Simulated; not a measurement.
# C₄H₁₂F₂In₂O₂: single points with varied inputs, part 2 of 2

Gaussian basis; the settings change from run to run.

### 5 B2PLYP/ANO-RCC-VTZP

Options: high accuracy.

Contents of in.yaml:

```yaml
crystal:
  periodic: [false, false, false]
  atoms:
    - {symbol: C, position_ang: [0.509064, 2.154860, -1.511201]}
    - {symbol: O, position_ang: [0.360968, 1.260214, -0.417556]}
    - {symbol: In, position_ang: [-1.571543, 0.490641, 0.082529]}
    - {symbol: C, position_ang: [-2.495127, 1.174317, 1.868877]}
    - {symbol: F, position_ang: [-2.422088, 0.344925, -1.678579]}
    - {symbol: O, position_ang: [-0.408788, -1.303291, 0.165704]}
    - {symbol: C, position_ang: [-0.886061, -2.488554, -0.455395]}
    - {symbol: In, position_ang: [1.523301, -0.534064, -0.336816]}
    - {symbol: C, position_ang: [3.067100, -0.667202, 1.115937]}
    - {symbol: F, position_ang: [1.673311, -1.010612, -2.233198]}
    - {symbol: H, position_ang: [0.224621, 1.684820, -2.456212]}
    - {symbol: H, position_ang: [-0.115390, 3.039685, -1.355794]}
    - {symbol: H, position_ang: [1.548937, 2.487500, -1.582162]}
    - {symbol: H, position_ang: [-2.526894, 0.360427, 2.592548]}
    - {symbol: H, position_ang: [-3.508348, 1.511122, 1.655153]}
    - {symbol: H, position_ang: [-1.915323, 1.999443, 2.281225]}
    - {symbol: H, position_ang: [-1.856712, -2.765303, -0.033061]}
    - {symbol: H, position_ang: [-0.995759, -2.360101, -1.535419]}
    - {symbol: H, position_ang: [-0.192006, -3.313183, -0.267442]}
    - {symbol: H, position_ang: [2.744794, -1.321749, 1.925109]}
    - {symbol: H, position_ang: [3.271642, 0.325243, 1.516326]}
    - {symbol: H, position_ang: [3.970288, -1.069159, 0.659429]}
basis:
  gaussian: {orbitals: ANO-RCC-VTZP}
hamiltonian: {xc: {name: B2PLYP}}
accuracy: high
```

Started as:

```console
$ dft run in.yaml --threads 4 --pin off --events-out ev --progress --plain --max-ram 66560MiB --backend cuda --devices 0, --max-vram 37GiB
```

Output:

```text
Functional definition: B2PLYP
  name "B2PLYP"
  cite "Grimme, J. Chem. Phys. 124, 034108 (2006) doi:10.1063/1.2148954"
  cite "Becke, Phys. Rev. A 38, 3098 (1988) doi:10.1103/PhysRevA.38.3098"
  cite "Lee, Yang & Parr, Phys. Rev. B 37, 785 (1988) doi:10.1103/PhysRevB.37.785"
  parameter a = 0.53
  parameter c = 0.27
  exchange = (1 - a)*b88_x + a*exact_x
  correlation = (1 - c)*lyp_c + c*(mp2_os + mp2_ss)
10600 factors; integrals over basis functions are off by at most 4.7e-9 eV
mean field evaluation 1: about -333867.2750 eV, gradient 9.5e1 eV
mean field evaluation 2: about -333867.8954 eV, gradient 9.4e1 eV
mean field evaluation 4: about -333883.8222 eV, gradient 1.3e1 eV
mean field evaluation 8: about -333884.1517 eV, gradient 1.3e0 eV
mean field evaluation 16: about -333884.1538 eV, gradient 3.8e-4 eV
mean field -333884.15383594 eV, -12270.0163386630 hartree, gradient 5.4e-8 eV, S^2 0.000000; 0 other end points of the search recorded, 0 dependent functions left out
44 core orbitals not correlated: weight in the atoms' cores, before any rotation towards them, 1.000 or more for the frozen orbitals, at most 0.000 for the correlated occupied ones
reference -333884.15388779 eV, -12270.0163405684 hartree; 40, 40 occupied and 460, 460 virtual orbitals, 10600 factors
second order -87.82268200 eV of doubles, -0.00000000 eV of singles
Total energy: -333907.86601193 eV, -12270.8877450579 hartree
Relativity: scalar
```

Run time: 6.4 min. Hardware: 1 × H100 (card shared with other runs) with 4 threads of AMD EPYC 7R13, shared host; peak host memory 15 GiB.

### 6 PBEsol/def2-SVPD

Options: multiplicity 3, the search for lower states set to full.

Edit in.yaml of step 5 so:

```diff
@@ -26,4 +26,6 @@
 basis:
-  gaussian: {orbitals: ANO-RCC-VTZP}
-hamiltonian: {xc: {name: B2PLYP}}
-accuracy: high
+  gaussian: {orbitals: def2-SVPD}
+magnetization: {spin_polarized: true, initial_magnetization: 2}
+hamiltonian: {xc: {name: PBEsol}}
+scf: {lower_state_search: full}
+output: {forces: true}
```

The command is unchanged.

Output:

```text
Functional definition: PBEsol
  name "PBEsol"
  cite "Perdew et al., Phys. Rev. Lett. 100, 136406 (2008) doi:10.1103/PhysRevLett.100.136406"
  cite "Perdew, Burke & Ernzerhof, Phys. Rev. Lett. 77, 3865 (1996) doi:10.1103/PhysRevLett.77.3865"
  parent pbesol
  exchange = pbesol_x
  correlation = pbesol_c
2890 factors; their error is unknown
mean field evaluation 1: about -24102.8468 eV, gradient 8.3e1 eV
mean field evaluation 2: about -23997.9618 eV, gradient 1.8e2 eV
mean field evaluation 4: about -24128.6136 eV, gradient 2.8e1 eV
mean field evaluation 8: about -24131.2413 eV, gradient 1.3e1 eV
mean field evaluation 16: about -24102.8384 eV, gradient 8.3e1 eV
mean field evaluation 32: about -24132.3212 eV, gradient 6.5e-6 eV
mean field evaluation 64: about -24132.3210 eV, gradient 7.3e-2 eV
mean field evaluation 96: about -24130.8195 eV, gradient 5.9e-1 eV
mean field evaluation 128: about -24132.2715 eV, gradient 3.0e0 eV
mean field evaluation 160: about -24101.6485 eV, gradient 8.1e1 eV
mean field evaluation 192: about -24121.2950 eV, gradient 2.4e1 eV
mean field evaluation 224: about -24120.2264 eV, gradient 4.9e1 eV
mean field evaluation 256: about -24132.4147 eV, gradient 1.6e-1 eV
mean field evaluation 288: about -24131.9284 eV, gradient 8.6e0 eV
mean field -24132.32116891 eV, -886.8464454825 hartree, gradient 6.5e-6 eV, S^2 2.002501; 14 other end points of the search recorded, 0 dependent functions left out
the calculation of the forces begins
reference -24132.32130016 eV, -886.8464503060 hartree; 57, 55 occupied and 275, 277 virtual orbitals, 2890 factors
Total energy: -24132.32130016 eV, -886.8464503060 hartree
Atom 0 at     0.509064     2.154860    -1.511201 Å, force    -0.330750     0.061964     0.589873 eV/Å
Atom 1 at     0.360968     1.260214    -0.417556 Å, force     0.696488     1.163705    -0.268142 eV/Å
Atom 2 at    -1.571543     0.490641     0.082529 Å, force    -0.434810    -0.009971     0.396442 eV/Å
Atom 3 at    -2.495127     1.174317     1.868877 Å, force    -0.424774     0.337588     0.775756 eV/Å
Atom 4 at    -2.422088     0.344925    -1.678579 Å, force    -0.664353    -0.072034    -1.137889 eV/Å
Atom 5 at    -0.408788    -1.303291     0.165704 Å, force    -0.674157    -1.143790     0.388255 eV/Å
Atom 6 at    -0.886061    -2.488554    -0.455395 Å, force     0.526619     0.110223     0.410891 eV/Å
Atom 7 at     1.523301    -0.534064    -0.336816 Å, force     0.545987     0.109676     0.187327 eV/Å
Atom 8 at     3.067100    -0.667202     1.115937 Å, force     0.696507    -0.096478     0.636836 eV/Å
Atom 9 at     1.673311    -1.010612    -2.233198 Å, force     0.205552    -0.336708    -1.261201 eV/Å
Atom 10 at     0.224621     1.684820    -2.456212 Å, force    -0.062941    -0.419057    -0.610945 eV/Å
Atom 11 at    -0.115390     3.039685    -1.355794 Å, force    -0.333430     0.425174     0.080639 eV/Å
Atom 12 at     1.548937     2.487500    -1.582162 Å, force     0.651488     0.031311    -0.084135 eV/Å
Atom 13 at    -2.526894     0.360427     2.592548 Å, force     0.063473    -0.608100     0.344523 eV/Å
Atom 14 at    -3.508348     1.511122     1.655153 Å, force    -0.644618     0.183052    -0.295128 eV/Å
Atom 15 at    -1.915323     1.999443     2.281225 Å, force     0.474770     0.493106     0.132948 eV/Å
Atom 16 at    -1.856712    -2.765303    -0.033061 Å, force    -0.632898    -0.018992     0.174177 eV/Å
Atom 17 at    -0.995759    -2.360101    -1.535419 Å, force    -0.191464     0.199092    -0.688495 eV/Å
Atom 18 at    -0.192006    -3.313183    -0.267442 Å, force     0.365592    -0.395644     0.085127 eV/Å
Atom 19 at     2.744794    -1.321749     1.925109 Å, force    -0.351733    -0.423488     0.429523 eV/Å
Atom 20 at     3.271642     0.325243     1.516326 Å, force     0.002819     0.683027     0.155564 eV/Å
Atom 21 at     3.970288    -1.069159     0.659429 Å, force     0.516633    -0.273654    -0.441948 eV/Å
Dipole moment:     0.160544     0.142817     0.839393 e Å
```

Run time: 3.1 min. Hardware: 1 × H100 (card shared with other runs) with 4 threads of AMD EPYC 7R13, shared host; peak host memory 1.1 GiB.

Largest force 1.383 eV/Å, dipole 4.16 D, ⟨S²⟩ 2.003.

### 7 HSE06/def2-SVP

This run has coordinates scaled by 0.96, D4 dispersion.

Contents of in.yaml:

```yaml
crystal:
  periodic: [false, false, false]
  atoms:
    - {symbol: C, position_ang: [0.488701, 2.068666, -1.450753]}
    - {symbol: O, position_ang: [0.346529, 1.209806, -0.400853]}
    - {symbol: In, position_ang: [-1.508681, 0.471016, 0.079227]}
    - {symbol: C, position_ang: [-2.395322, 1.127344, 1.794122]}
    - {symbol: F, position_ang: [-2.325204, 0.331128, -1.611435]}
    - {symbol: O, position_ang: [-0.392436, -1.251159, 0.159075]}
    - {symbol: C, position_ang: [-0.850618, -2.389011, -0.437180]}
    - {symbol: In, position_ang: [1.462369, -0.512702, -0.323344]}
    - {symbol: C, position_ang: [2.944416, -0.640514, 1.071299]}
    - {symbol: F, position_ang: [1.606379, -0.970188, -2.143870]}
    - {symbol: H, position_ang: [0.215636, 1.617428, -2.357964]}
    - {symbol: H, position_ang: [-0.110774, 2.918097, -1.301562]}
    - {symbol: H, position_ang: [1.486980, 2.388000, -1.518876]}
    - {symbol: H, position_ang: [-2.425818, 0.346010, 2.488846]}
    - {symbol: H, position_ang: [-3.368014, 1.450677, 1.588947]}
    - {symbol: H, position_ang: [-1.838710, 1.919465, 2.189976]}
    - {symbol: H, position_ang: [-1.782444, -2.654691, -0.031739]}
    - {symbol: H, position_ang: [-0.955928, -2.265697, -1.474002]}
    - {symbol: H, position_ang: [-0.184325, -3.180656, -0.256745]}
    - {symbol: H, position_ang: [2.635003, -1.268879, 1.848104]}
    - {symbol: H, position_ang: [3.140777, 0.312233, 1.455673]}
    - {symbol: H, position_ang: [3.811477, -1.026393, 0.633052]}
basis:
  gaussian: {orbitals: def2-SVP}
hamiltonian: {xc: {name: HSE06}, dispersion: d4}
```

Started as:

```console
$ dft run in.yaml --threads 4 --pin off --events-out ev --progress --plain --max-ram 66560MiB --backend cpu
```

Output:

```text
Functional definition: HSE06
  name "HSE06"
  cite "Heyd, Scuseria & Ernzerhof, J. Chem. Phys. 118, 8207 (2003) doi:10.1063/1.1564060"
  cite "Krukau, Vydrov, Izmaylov & Scuseria, J. Chem. Phys. 125, 224106 (2006) doi:10.1063/1.2404663"
  cite "Heyd & Scuseria, J. Chem. Phys. 120, 7274 (2004) doi:10.1063/1.1668634"
  cite "Ernzerhof & Perdew, J. Chem. Phys. 109, 3313 (1998) doi:10.1063/1.476928"
  cite "Perdew, Burke & Ernzerhof, Phys. Rev. Lett. 77, 3865 (1996) doi:10.1103/PhysRevLett.77.3865"
  parent pbe
  parameter a = 0.25
  parameter omega = 0.11/bohr
  # The whole range is PBE's own exchange, as in plane waves. The composition of these papers is wPBEh.
  exchange = pbe_x - a*pbe_x_sr(omega) + a*exact_x_sr(omega)
  correlation = pbe_c
2644 factors; their error is unknown
175 factors; integrals over basis functions are off by at most 2.5e-7 eV
mean field evaluation 1: about -24172.7890 eV, gradient 1.0e2 eV
mean field evaluation 2: about -24155.5900 eV, gradient 1.4e2 eV
mean field evaluation 4: about -24194.7674 eV, gradient 5.9e0 eV
mean field evaluation 8: about -24194.8276 eV, gradient 1.1e-1 eV
mean field evaluation 16: about -24195.0210 eV, gradient 6.5e-5 eV
mean field -24195.02095584 eV, -889.1506201530 hartree, gradient 6.5e-5 eV, S^2 0.000000; 0 other end points of the search recorded, 0 dependent functions left out
reference -24195.02102950 eV, -889.1506228597 hartree; 56, 56 occupied and 168, 168 virtual orbitals, 2644 factors
Total energy: -24195.52446932 eV, -889.1691239320 hartree
```

Run time: 22 s. Hardware: 4 threads of AMD EPYC 7R13, shared host; peak memory 1 GiB.

### 8 The runs in one table

```
                 level  charge  multiplicity              geometry  functions  energy (eV)     time
       wB97/def2-TZVPD       0             1                shaken        528   -24213.706     16 s
rPW86-PBE/x2c-TZVPPall       0             1                shaken        536  -334053.685     23 s
      PBEsol/def2-SVPD       0             3  scaled, point charge        332   -24132.532     54 s
   B2PLYP/ANO-RCC-VTZP       0             1               relaxed        544  -333907.866  6.4 min
      PBEsol/def2-SVPD       0             3               relaxed        332   -24132.321  3.1 min
        HSE06/def2-SVP       0             1                scaled        224   -24195.524     22 s
```

### 9 Summary of results

The summary covers parts 1 to 2.

| quantity | value |
| --- | --- |
| runs | 6 |
| quickest | wB97/def2-TZVPD, 16 s |
| slowest | B2PLYP/ANO-RCC-VTZP, 6.4 min |

**Reading.** The runs differ in state or geometry as well as level, so their energies can't be set against each other. B2PLYP/ANO-RCC-VTZP took 24 times as long as wB97/def2-TZVPD. The jobs differ in tasks and options as well as level.
